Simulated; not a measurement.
# Al₂FH₃OSi: a spread of methods and bases

Aim: run Al₂FH₃OSi under a spread of inputs, and see what each costs and gives.

Program: an electronic-structure code, Gaussian basis. Level of theory: the settings change from run to run. These are calculated values, not measurements.

### 1 The geometry

The structure was relaxed beforehand with PBE0-D4 in a triple-zeta def2 set.

8 atoms, charge 0, spin multiplicity 1.

Atoms are counted from 1 here; the program's logs count them from 0.

Bond lengths: O1–Si2 1.648 Å, O1–H6 0.960 Å, Si2–Al3 2.390 Å, Si2–Al4 2.382 Å, Si2–H7 1.654 Å, Al3–Al4 2.536 Å, Al3–H8 1.595 Å, Al4–F5 1.653 Å. Angles: Si2–O1–H6 117.9°, O1–Si2–Al3 138.1°, O1–Si2–Al4 155.6°, O1–Si2–H7 112.1°, Al3–Si2–Al4 64.2°, Al3–Si2–H7 52.6°, Al4–Si2–H7 71.7°, Si2–Al3–Al4 57.7°, Si2–Al3–H8 143.9°, Al4–Al3–H8 155.7°, Si2–Al4–Al3 58.1°, Si2–Al4–F5 145.4°, Al3–Al4–F5 153.4°.

### 2 PBE0-DH/x2c-TZVPPall

Options: atoms shaken by 0.15 Å, density fitting with cc-pVTZ-jkfit, a point charge of 0.50 e beside it, relativity set to scalar.

in.yaml reads:

```yaml
crystal:
  periodic: [false, false, false]
  atoms:
    - {symbol: O, position_ang: [-0.061736, 1.033495, 2.076279]}
    - {symbol: Si, position_ang: [-0.107008, 0.858117, 0.583790]}
    - {symbol: Al, position_ang: [-0.493589, -1.583891, -0.145975]}
    - {symbol: Al, position_ang: [-0.602311, 0.493947, -1.853375]}
    - {symbol: F, position_ang: [-0.619755, 1.438321, -3.012518]}
    - {symbol: H, position_ang: [0.458687, 1.859259, 1.889714]}
    - {symbol: H, position_ang: [1.064188, -0.586043, 0.250031]}
    - {symbol: H, position_ang: [-0.126463, -3.208816, -0.534087]}
basis:
  gaussian: {orbitals: x2c-TZVPPall, fitting: {mean_field: cc-pVTZ-jkfit}, point_charges: [{charge: 0.50, position_ang: [5.268, -0.887, 0.148]}]}
hamiltonian: {xc: {name: PBE0-DH}, pseudopotentials: {relativity: scalar}}
output: {forces: true}
```

The run is started by

```console
dft run in.yaml --threads 2 --pin off --events-out ev --progress --plain --max-ram 4352MiB
```

The log of the run:

```text
Functional definition: PBE0-DH
  name "PBE0-DH"
  cite "Brémond & Adamo, J. Chem. Phys. 135, 024106 (2011) doi:10.1063/1.3604569"
  cite "Perdew, Burke & Ernzerhof, Phys. Rev. Lett. 77, 3865 (1996) doi:10.1103/PhysRevLett.77.3865"
  parameter a = 1/2
  parameter c = 1/8
  exchange = (1 - a)*pbe_x + a*exact_x
  correlation = (1 - c)*pbe_c + c*(mp2_os + mp2_ss)
611 factors; integrals over basis functions are off by at most 9.9e-1 eV
mean field evaluation 1: about -25905.5982 eV, gradient 5.8e1 eV
mean field evaluation 2: about -25905.5986 eV, gradient 5.8e1 eV
mean field evaluation 4: about -25911.2071 eV, gradient 5.1e0 eV
mean field evaluation 8: about -25911.2854 eV, gradient 6.1e-2 eV
mean field evaluation 16: about -25911.2854 eV, gradient 1.3e-4 eV
mean field -25911.28539208 eV, -952.2221748588 hartree, gradient 2.8e-6 eV, S^2 0.000000; 0 other end points of the search recorded, 0 dependent functions left out
17 core orbitals not correlated: weight in the atoms' cores, before any rotation towards them, 1.000 or more for the frozen orbitals, at most 0.000 for the correlated occupied ones
reference -25911.28541693 eV, -952.2221757722 hartree; 13, 13 occupied and 200, 200 virtual orbitals, 611 factors
second order -25.77161011 eV of doubles, -0.00000000 eV of singles
the calculation of the forces begins
Total energy: -25914.50686820 eV, -952.3405619225 hartree
Relativity: scalar
Atom 0 at    -0.061736     1.033495     2.076279 Å, force     1.598881     2.907437     5.193423 eV/Å
Atom 1 at    -0.107008     0.858117     0.583790 Å, force    -1.317552    -4.786044    -6.954360 eV/Å
Atom 2 at    -0.493589    -1.583891    -0.145975 Å, force     0.536711     0.455279    -0.704124 eV/Å
Atom 3 at    -0.602311     0.493947    -1.853375 Å, force     0.971275    -4.787175     4.941314 eV/Å
Atom 4 at    -0.619755     1.438321    -3.012518 Å, force    -0.403525     4.266754    -4.996438 eV/Å
Atom 5 at     0.458687     1.859259     1.889714 Å, force    -0.189679     0.018417     2.342174 eV/Å
Atom 6 at     1.064188    -0.586043     0.250031 Å, force    -0.786717     0.733137    -0.287479 eV/Å
Atom 7 at    -0.126463    -3.208816    -0.534087 Å, force    -0.380070     1.203274     0.478426 eV/Å
Dipole moment:    -0.273335     0.328674     0.194605 e Å
```

It took 16 s on 2 threads of Arm Neoverse V1, shared host; peak memory 0.59 GiB.

Largest force 8.544 eV/Å, dipole 2.26 D.

### 3 SVWN5/def2-TZVPP

This run has unrestricted orbitals, the search for lower states set to off.

in.yaml reads:

```yaml
crystal:
  periodic: [false, false, false]
  atoms:
    - {symbol: O, position_ang: [0.120698, 0.979350, 2.218830]}
    - {symbol: Si, position_ang: [-0.199993, 0.428553, 0.698931]}
    - {symbol: Al, position_ang: [-0.348946, -1.667302, -0.440776]}
    - {symbol: Al, position_ang: [-0.283066, 0.544665, -1.678535]}
    - {symbol: F, position_ang: [-0.572229, 1.517549, -2.983406]}
    - {symbol: H, position_ang: [0.500093, 1.857061, 2.307721]}
    - {symbol: H, position_ang: [1.044950, -0.474101, 0.090034]}
    - {symbol: H, position_ang: [-0.169408, -3.242875, -0.268499]}
basis:
  gaussian: {orbitals: def2-TZVPP}
magnetization: {spin_polarized: true, initial_magnetization: 0}
hamiltonian: {xc: {name: SVWN5}}
scf: {lower_state_search: off}
```

Launched as before.

The log of the run:

```text
Functional definition: SVWN5
  name "SVWN5"
  cite "Dirac, Proc. Camb. Phil. Soc. 26, 376 (1930) doi:10.1017/S0305004100016108"
  cite "Slater, Phys. Rev. 81, 385 (1951) doi:10.1103/PhysRev.81.385"
  cite "Vosko, Wilk & Nusair, Can. J. Phys. 58, 1200 (1980) doi:10.1139/p80-159"
  exchange = slater_x
  correlation = vwn5_c
these checks for a lower state are left out or cut short: stability, starts, cluster_reference, orbital_swaps, neighbouring_geometries, increment
1310 factors; their error is unknown
mean field evaluation 1: about -25758.6751 eV, gradient 5.4e1 eV
mean field evaluation 2: about -25651.9624 eV, gradient 1.5e2 eV
mean field evaluation 4: about -25766.7626 eV, gradient 2.2e1 eV
mean field evaluation 8: about -25769.2977 eV, gradient 4.2e-1 eV
mean field evaluation 16: about -25769.2757 eV, gradient 1.0e-3 eV
mean field -25769.27571183 eV, -947.0034153672 hartree, gradient 4.0e-6 eV, S^2 0.000000; 0 other end points of the search recorded, 0 dependent functions left out
reference -25769.27575723 eV, -947.0034170356 hartree; 30, 30 occupied and 200, 200 virtual orbitals, 1310 factors
Total energy: -25769.27575723 eV, -947.0034170356 hartree
Checks for a lower state left out: stability, starts, cluster_reference, orbital_swaps, neighbouring_geometries, increment
```

It took 2.4 s on 2 threads of Arm Neoverse V1, shared host; peak memory 0.3 GiB.

⟨S²⟩ 0.000.

### 4 r2SCAN50/cc-pVTZ

Set apart from the defaults: density fitting with cc-pVTZ-jkfit, a point charge of 1.00 e beside it, D3(BJ) with three-body dispersion, relativity set to none.

Edit in.yaml of step 3 so:

```diff
@@ -12,5 +12,3 @@
 basis:
-  gaussian: {orbitals: def2-TZVPP}
-magnetization: {spin_polarized: true, initial_magnetization: 0}
-hamiltonian: {xc: {name: SVWN5}}
-scf: {lower_state_search: off}
+  gaussian: {orbitals: cc-pVTZ, fitting: {mean_field: cc-pVTZ-jkfit}, point_charges: [{charge: 1.00, position_ang: [5.754, -0.967, -0.636]}]}
+hamiltonian: {xc: {name: r2SCAN50}, dispersion: d3bjatm, pseudopotentials: {relativity: none}}
```

Launched as before.

The log of the run:

```text
Functional definition: r2SCAN50
  name "r2SCAN50"
  cite "Bursch, Neugebauer, Ehlert & Grimme, J. Chem. Phys. 156, 134105 (2022) doi:10.1063/5.0086040"
  cite "Furness, Kaplan, Ning, Perdew & Sun, J. Phys. Chem. Lett. 11, 8208 (2020) doi:10.1021/acs.jpclett.0c02405"
  cite "Furness, Kaplan, Ning, Perdew & Sun, J. Phys. Chem. Lett. 11, 9248 (2020) doi:10.1021/acs.jpclett.0c03077"
  parent r2scan
  parameter a = 0.5
  parameter k0 = 0.174
  parameter k1 = 0.065
  parameter a1 = 4.9479
  exchange = (1 - a)*r2scan_x(k0 = k0, k1 = k1, a1 = a1) + a*exact_x
  correlation = r2scan_c
611 factors; integrals over basis functions are off by at most 8.4e-1 eV
mean field evaluation 1: about -25877.4481 eV, gradient 5.5e1 eV
mean field evaluation 2: about -25874.8532 eV, gradient 7.0e1 eV
mean field evaluation 4: about -25882.6417 eV, gradient 2.2e0 eV
mean field evaluation 8: about -25882.6574 eV, gradient 4.7e-2 eV
mean field evaluation 16: about -25882.6574 eV, gradient 3.2e-5 eV
mean field -25882.65738344 eV, -951.1701149463 hartree, gradient 3.2e-5 eV, S^2 0.000000; 0 other end points of the search recorded, 0 dependent functions left out
reference -25882.65739286 eV, -951.1701152922 hartree; 30, 30 occupied and 174, 174 virtual orbitals, 611 factors
Total energy: -25882.72712620 eV, -951.1726779452 hartree
```

Wall time 7 s (2 threads of Arm Neoverse V1, shared host); peak memory 0.33 GiB.

### 5 BHLYP/aug-pcseg-2

Options: a point charge of -1.00 e beside it, D4 dispersion, the search for lower states set to full.

Edit in.yaml of step 4 so:

```diff
@@ -12,3 +12,5 @@
 basis:
-  gaussian: {orbitals: cc-pVTZ, fitting: {mean_field: cc-pVTZ-jkfit}, point_charges: [{charge: 1.00, position_ang: [5.754, -0.967, -0.636]}]}
-hamiltonian: {xc: {name: r2SCAN50}, dispersion: d3bjatm, pseudopotentials: {relativity: none}}
+  gaussian: {orbitals: aug-pcseg-2, point_charges: [{charge: -1.00, position_ang: [6.030, 0.466, 0.901]}]}
+hamiltonian: {xc: {name: BHLYP}, dispersion: d4}
+scf: {lower_state_search: full}
+output: {forces: true}
```

The command is unchanged.

The log of the run:

```text
Functional definition: BHLYP
  name "BHLYP"
  cite "Becke, J. Chem. Phys. 98, 1372 (1993) doi:10.1063/1.464304"
  cite "Becke, Phys. Rev. A 38, 3098 (1988) doi:10.1103/PhysRevA.38.3098"
  cite "Lee, Yang & Parr, Phys. Rev. B 37, 785 (1988) doi:10.1103/PhysRevB.37.785"
  parameter a = 0.5
  exchange = (1 - a)*b88_x + a*exact_x
  correlation = lyp_c
1676 factors; their error is unknown
mean field evaluation 1: about -25880.5781 eV, gradient 6.1e1 eV
mean field evaluation 2: about -25875.7482 eV, gradient 8.2e1 eV
mean field evaluation 4: about -25887.0374 eV, gradient 2.8e0 eV
mean field evaluation 8: about -25887.0578 eV, gradient 5.7e-2 eV
mean field evaluation 16: about -25887.2989 eV, gradient 9.4e-5 eV
mean field -25887.29889314 eV, -951.3406872816 hartree, gradient 4.4e-5 eV, S^2 0.000000; 0 other end points of the search recorded, 0 dependent functions left out
the calculation of the forces begins
reference -25887.29912596 eV, -951.3406958376 hartree; 30, 30 occupied and 281, 281 virtual orbitals, 1676 factors
Total energy: -25887.58256120 eV, -951.3511118904 hartree
Atom 0 at     0.120698     0.979350     2.218830 Å, force     0.010927     0.500851    -0.432006 eV/Å
Atom 1 at    -0.199993     0.428553     0.698931 Å, force     0.226216    -0.155635     0.290760 eV/Å
Atom 2 at    -0.348946    -1.667302    -0.440776 Å, force     0.144013    -0.032715     0.087908 eV/Å
Atom 3 at    -0.283066     0.544665    -1.678535 Å, force     0.025572     0.114894    -0.165978 eV/Å
Atom 4 at    -0.572229     1.517549    -2.983406 Å, force    -0.000212    -0.134582     0.198517 eV/Å
Atom 5 at     0.500093     1.857061     2.307721 Å, force    -0.089011    -0.573981    -0.000208 eV/Å
Atom 6 at     1.044950    -0.474101     0.090034 Å, force    -0.214005     0.066256     0.071766 eV/Å
Atom 7 at    -0.169408    -3.242875    -0.268499 Å, force    -0.054044     0.202613    -0.042040 eV/Å
Dipole moment:     0.341437     0.107694     0.248270 e Å
```

Wall time 19 s (2 threads of Arm Neoverse V1, shared host); peak memory 1.2 GiB.

Largest force 0.662 eV/Å, dipole 2.09 D.

### 6 PBE-QIDH/def2-mTZVPP

Options: finite nuclei.

Edit in.yaml of step 5 so:

```diff
@@ -12,5 +12,4 @@
 basis:
-  gaussian: {orbitals: aug-pcseg-2, point_charges: [{charge: -1.00, position_ang: [6.030, 0.466, 0.901]}]}
-hamiltonian: {xc: {name: BHLYP}, dispersion: d4}
-scf: {lower_state_search: full}
+  gaussian: {orbitals: def2-mTZVPP, nuclear_model: gaussian}
+hamiltonian: {xc: {name: PBE-QIDH}}
 output: {forces: true}
```

The command is unchanged.

The log of the run:

```text
Functional definition: PBE-QIDH
  name "PBE-QIDH"
  cite "Brémond, Sancho-García, Pérez-Jiménez & Adamo, J. Chem. Phys. 141, 031101 (2014) doi:10.1063/1.4890314"
  cite "Perdew, Burke & Ernzerhof, Phys. Rev. Lett. 77, 3865 (1996) doi:10.1103/PhysRevLett.77.3865"
  parameter a = 3^(-1/3)
  parameter c = 1/3
  exchange = (1 - a)*pbe_x + a*exact_x
  correlation = (1 - c)*pbe_c + c*(mp2_os + mp2_ss)
1203 factors; integrals over basis functions are off by at most 1.8e-3 eV
mean field evaluation 1: about -25853.8227 eV, gradient 5.1e1 eV
mean field evaluation 2: about -25853.8430 eV, gradient 5.1e1 eV
mean field evaluation 4: about -25858.5081 eV, gradient 2.7e0 eV
mean field evaluation 8: about -25858.5677 eV, gradient 1.7e-1 eV
mean field evaluation 16: about -25858.5679 eV, gradient 4.3e-4 eV
mean field -25858.56792784 eV, -950.2848437814 hartree, gradient 2.6e-6 eV, S^2 0.000000; 0 other end points of the search recorded, 0 dependent functions left out
17 core orbitals not correlated: weight in the atoms' cores, before any rotation towards them, 1.000 or more for the frozen orbitals, at most 0.000 for the correlated occupied ones
reference -25858.56794289 eV, -950.2848443344 hartree; 13, 13 occupied and 104, 104 virtual orbitals, 1203 factors
second order -19.97810222 eV of doubles, -0.00000000 eV of singles
the calculation of the forces begins
Total energy: -25865.22731030 eV, -950.5295715728 hartree
Atom 0 at     0.120698     0.979350     2.218830 Å, force     0.062951     0.165501     0.038266 eV/Å
Atom 1 at    -0.199993     0.428553     0.698931 Å, force     0.095866    -0.135299    -0.078023 eV/Å
Atom 2 at    -0.348946    -1.667302    -0.440776 Å, force     0.017094    -0.113038     0.005532 eV/Å
Atom 3 at    -0.283066     0.544665    -1.678535 Å, force     0.036191    -0.075822     0.073040 eV/Å
Atom 4 at    -0.572229     1.517549    -2.983406 Å, force    -0.026367     0.065708    -0.080146 eV/Å
Atom 5 at     0.500093     1.857061     2.307721 Å, force    -0.050042    -0.136337    -0.001032 eV/Å
Atom 6 at     1.044950    -0.474101     0.090034 Å, force    -0.125379     0.074583     0.047164 eV/Å
Atom 7 at    -0.169408    -3.242875    -0.268499 Å, force    -0.010313     0.154703    -0.004800 eV/Å
Dipole moment:     0.101583     0.053856     0.179049 e Å
```

It took 11 s on 2 threads of Arm Neoverse V1, shared host; peak memory 0.45 GiB.

Largest force 0.183 eV/Å, dipole 1.02 D.

### 7 wB97X-V/def2-SVP

Set apart from the defaults: coordinates scaled by 1.25, density fitting with cc-pVTZ-jkfit, finite nuclei, the search for lower states set to light.

in.yaml reads:

```yaml
crystal:
  periodic: [false, false, false]
  atoms:
    - {symbol: O, position_ang: [0.150873, 1.224187, 2.773537]}
    - {symbol: Si, position_ang: [-0.249991, 0.535692, 0.873664]}
    - {symbol: Al, position_ang: [-0.436182, -2.084128, -0.550970]}
    - {symbol: Al, position_ang: [-0.353832, 0.680831, -2.098168]}
    - {symbol: F, position_ang: [-0.715286, 1.896936, -3.729258]}
    - {symbol: H, position_ang: [0.625116, 2.321326, 2.884651]}
    - {symbol: H, position_ang: [1.306187, -0.592626, 0.112543]}
    - {symbol: H, position_ang: [-0.211760, -4.053594, -0.335624]}
basis:
  gaussian: {orbitals: def2-SVP, fitting: {mean_field: cc-pVTZ-jkfit}, nuclear_model: gaussian}
hamiltonian: {xc: {name: wB97X-V}}
scf: {lower_state_search: light}
```

Launched as before.

The log of the run:

```text
Functional definition: wB97X-V
  name "wB97X-V"
  cite "Mardirossian & Head-Gordon, Phys. Chem. Chem. Phys. 16, 9904 (2014) doi:10.1039/C3CP54374A"
  cite "Becke, J. Chem. Phys. 107, 8554 (1997) doi:10.1063/1.475007"
  cite "Vydrov & Van Voorhis, J. Chem. Phys. 133, 244103 (2010) doi:10.1063/1.3521275"
  parameter omega = 0.3/bohr
  parameter cx = 0.167
  parameter cx1 = 0.603
  parameter cx2 = 1.194
  parameter css0 = 0.556
  parameter css1 = -0.257
  parameter cos0 = 1.219
  parameter cos1 = -1.850
  parameter b = 6.0
  parameter c = 0.01
  exchange = spin_sum(e_x_unif_sr(omega)*poly(b97_u_x, 1 - cx, cx1, cx2)) + cx*exact_x_sr(omega) + exact_x_lr(omega)
  correlation = spin_sum(e_c_pw_same_spin*poly(b97_u_same, css0, css1))
      + integral(e_c_pw_opposite_spin*poly(b97_u_opposite, cos0, cos1)) + vv10(b, c)
611 factors; integrals over basis functions are off by at most 1.4e-1 eV
611 factors; integrals over basis functions are off by at most 5.1e-6 eV
mean field evaluation 1: about -25854.8762 eV, gradient 6.3e1 eV
mean field evaluation 2: about -25824.8737 eV, gradient 1.4e2 eV
mean field evaluation 4: about -25863.6105 eV, gradient 6.8e0 eV
mean field evaluation 8: about -25863.7165 eV, gradient 2.0e-1 eV
mean field evaluation 16: about -25863.7178 eV, gradient 2.0e-4 eV
mean field -25863.71778589 eV, -950.4740975738 hartree, gradient 4.0e-5 eV, S^2 0.000000; 0 other end points of the search recorded, 0 dependent functions left out
reference -25863.71778354 eV, -950.4740974874 hartree; 30, 30 occupied and 67, 67 virtual orbitals, 611 factors
Total energy: -25863.71778354 eV, -950.4740974874 hartree
```

Run time: 6.5 s. Hardware: 2 threads of Arm Neoverse V1, shared host; peak memory 0.28 GiB.

### 8 B3LYP5/6-31++G**

Set apart from the defaults: multiplicity 3, atoms shaken by 0.08 Å, a point charge of -1.00 e beside it, relativity set to none, high accuracy.

in.yaml reads:

```yaml
crystal:
  periodic: [false, false, false]
  atoms:
    - {symbol: O, position_ang: [-0.006275, 1.063414, 2.284294]}
    - {symbol: Si, position_ang: [-0.174480, 0.360727, 0.633079]}
    - {symbol: Al, position_ang: [-0.327564, -1.614060, -0.450699]}
    - {symbol: Al, position_ang: [-0.263242, 0.561418, -1.676381]}
    - {symbol: F, position_ang: [-0.575350, 1.433130, -3.207308]}
    - {symbol: H, position_ang: [0.461226, 1.691630, 2.293442]}
    - {symbol: H, position_ang: [1.151769, -0.535769, 0.174931]}
    - {symbol: H, position_ang: [-0.011768, -3.211932, -0.152992]}
basis:
  gaussian: {orbitals: "6-31++G**", point_charges: [{charge: -1.00, position_ang: [6.054, -0.666, -0.828]}]}
magnetization: {spin_polarized: true, initial_magnetization: 2}
hamiltonian: {xc: {name: B3LYP5}, pseudopotentials: {relativity: none}}
accuracy: high
output: {forces: true}
```

Launched as before.

The log of the run:

```text
Functional definition: B3LYP5
  name "B3LYP5"
  cite "Stephens, Devlin, Chabalowski & Frisch, J. Phys. Chem. 98, 11623 (1994) doi:10.1021/j100096a001"
  cite "Becke, Phys. Rev. A 38, 3098 (1988) doi:10.1103/PhysRevA.38.3098"
  cite "Lee, Yang & Parr, Phys. Rev. B 37, 785 (1988) doi:10.1103/PhysRevB.37.785"
  cite "Vosko, Wilk & Nusair, Can. J. Phys. 58, 1200 (1980) doi:10.1139/p80-159"
  parameter a0 = 0.2
  parameter ax = 0.72
  parameter ac = 0.81
  exchange = (1 - a0 - ax)*slater_x + ax*b88_x + a0*exact_x
  correlation = (1 - ac)*vwn5_c + ac*lyp_c
2378 factors; integrals over basis functions are off by at most 3.8e-9 eV
mean field evaluation 1: about -25864.2090 eV, gradient 5.3e1 eV
mean field evaluation 2: about -25727.6211 eV, gradient 1.5e2 eV
mean field evaluation 4: about -25872.9809 eV, gradient 2.3e1 eV
mean field evaluation 8: about -25875.4662 eV, gradient 5.4e-1 eV
mean field evaluation 16: about -25875.6253 eV, gradient 6.0e-2 eV
mean field evaluation 32: about -25875.6259 eV, gradient 2.9e-4 eV
mean field evaluation 64: about -25874.5734 eV, gradient 6.2e0 eV
mean field evaluation 96: about -25875.4170 eV, gradient 1.2e0 eV
mean field -25875.62586615 eV, -950.9117114520 hartree, gradient 7.0e-8 eV, S^2 2.009550; 10 other end points of the search recorded, 0 dependent functions left out
the calculation of the forces begins
reference -25875.62590868 eV, -950.9117130147 hartree; 31, 29 occupied and 94, 96 virtual orbitals, 2378 factors
Total energy: -25875.62590868 eV, -950.9117130147 hartree
Atom 0 at    -0.006275     1.063414     2.284294 Å, force   -11.829641   -15.873532    -2.129404 eV/Å
Atom 1 at    -0.174480     0.360727     0.633079 Å, force     1.545947     0.866018     3.793018 eV/Å
Atom 2 at    -0.327564    -1.614060    -0.450699 Å, force    -1.187417    -2.334353    -0.428819 eV/Å
Atom 3 at    -0.263242     0.561418    -1.676381 Å, force     0.024346     1.530725    -4.022971 eV/Å
Atom 4 at    -0.575350     1.433130    -3.207308 Å, force     0.137473    -0.951681     1.914310 eV/Å
Atom 5 at     0.461226     1.691630     2.293442 Å, force    11.413422    15.158363     0.376034 eV/Å
Atom 6 at     1.151769    -0.535769     0.174931 Å, force    -0.228691     0.905457     0.495173 eV/Å
Atom 7 at    -0.011768    -3.211932    -0.152992 Å, force     0.196674     0.687889     0.005621 eV/Å
Dipole moment:     0.547909     0.101048     0.100011 e Å
```

Wall time 51 s (2 threads of Arm Neoverse V1, shared host); peak memory 0.81 GiB.

Largest force 19.911 eV/Å, dipole 2.72 D, ⟨S²⟩ 2.010.

(Continued in part 2 of 2.)
